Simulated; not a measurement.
# YP2Pd2: relaxation and properties

Aim: for YP2Pd2, relax cell and atoms and see whether it has a gap, which orbitals make up the states near it and how charge is shared.

Program: an electronic-structure code. Level of theory: DFT LDA, scalar-relativistic, plane waves, PAW. These are calculated values, not measurements.

## 1. The system as given

It takes space group I4/mmm (No. 139, tetragonal). Conventional cell: a = 4.085 Å, b = 4.085 Å, c = 9.857 Å, α = 90.00°, β = 90.00°, γ = 90.00°. Around Y (site symmetry 4/mmm) lie 8 P at 3.09 Å and 8 Pd at 3.20 Å. P (site symmetry 4mm) is surrounded by 1 P at 2.18 Å and 4 Pd at 2.46 Å and 4 Y at 3.09 Å. Pd (site symmetry -4m2) has 4 P at 2.46 Å as nearest neighbours.

Structure file:

```
Y P Pd
1.0
    -2.04274    2.04274    4.92853
     2.04274   -2.04274    4.92853
     2.04274    2.04274   -4.92853
Y P Pd
1 2 2
Direct
  0.00000 0.00000 0.00000
  0.38944 0.38944 0.00000
  0.61056 0.61056 0.00000
  0.75000 0.25000 0.50000
  0.25000 0.75000 0.50000
```

The structure comes from the Materials Project (structure only).

(A quick probe on a coarse mesh, which set the mesh and smearing, is not shown.)

## 3. The relaxation

input.yaml

```yaml
crystal:
  lattice:
    - [-2.04274424, 2.04274424, 4.92852581]
    - [2.04274424, -2.04274424, 4.92852581]
    - [2.04274424, 2.04274424, -4.92852581]
  atoms:
    - { symbol: "Y", position: [0.0, 0.0, 0.0] }
    - { symbol: P, position: [0.38943946, 0.38943946, 0.0] }
    - { symbol: P, position: [0.61056054, 0.61056054, 0.0] }
    - { symbol: Pd, position: [0.75, 0.25, 0.5] }
    - { symbol: Pd, position: [0.25, 0.75, 0.5] }
basis:
  ecutwfc: 420
kpoints:
  mp_grid: { grid: [12, 12, 12] }
hamiltonian:
  xc: lda
scf:
  occupations: { method: gaussian, width: 0.1 }
output:
  forces: true
  stress: true
  eigenvalues: true
  write_density: true
  write_potential: true
  elf: true
  volumetric_format: npy
relax:
  adjacent_minimum: "off"
  f_tol: 0.005
  max_steps: 80
  cell: { stress_tol: 0.05 }
```

Command:

```console
$ dft run input.yaml --threads 2 --pin off --max-ram 5120MiB --backend cpu --events-out ev --progress --plain --runs-dir out
```

Further runs follow: electronic structure at the relaxed geometry.

What does the calculation give? Wanted: relaxed cell; volume; formation energy; gap; states at the Fermi level; Bader charges.

The runs gave:

| quantity | value |
| --- | --- |
| relaxed cell (conventional) | a = 4.013 Å, b = 4.013 Å, c = 9.734 Å, α = 90.00°, β = 90.00°, γ = 90.00° |
| space group (0.01 Å) | I4/mmm (No. 139) |
| volume | 15.68 Å³/atom |
| formation energy (elements from runs with the same settings, not shown) | -1.06 eV/atom |
| gap | none (metal) |
| states at the Fermi level | 1.22 per eV per cell |
| Bader charges | Y +1.63, P -0.43, Pd -0.38 e |

What this shows: The cell shrank by 4.7 % in volume on relaxing. Measured lattice constant a of YP2Pd2: 4.05 Å (300 K; powder; “Magnetization and transport properties of single crystalline RPd2P2 (R=Y, La-Nd, Sm-Ho, Yb)”, 2016, arxiv:1601.03025). This calculation gives 4.013 Å (-0.9 %). Measured lattice constant c of YP2Pd2: 9.84 Å (300 K; powder; “Magnetization and transport properties of single crystalline RPd2P2 (R=Y, La-Nd, Sm-Ho, Yb)”, 2016, arxiv:1601.03025). This calculation gives 9.734 Å (-1.1 %). That is the cell relaxed with LDA, without thermal expansion or zero-point motion. Bands cross the Fermi level: a metal at this level of theory. Of the projected weight within 0.25 eV of the Fermi level, the largest part is P 3p (35 %) and Pd 4d (31 %). Bader charges reach 1.6 e, so charge transfer in this metal is strong.

**Sources of the measured values.**

“Magnetization and transport properties of single crystalline RPd2P2 (R=Y, La-Nd, Sm-Ho, Yb)”, 2016, arxiv:1601.03025 reports, for a powder of YP2Pd2 at 300 K: lattice constant a 4.05 ± 0.008 Å; lattice constant c 9.84 ± 0.02 Å.

Wall time of the runs with 5 atoms in the input: LDA single point (2 runs), 2.6 to 49 s each; LDA cell relaxation, 49 s. They ran on 2 threads of Intel Xeon 6975P-C (Granite Rapids). Each time covers all that its run computed. The hosts were shared, and the program was a development build.
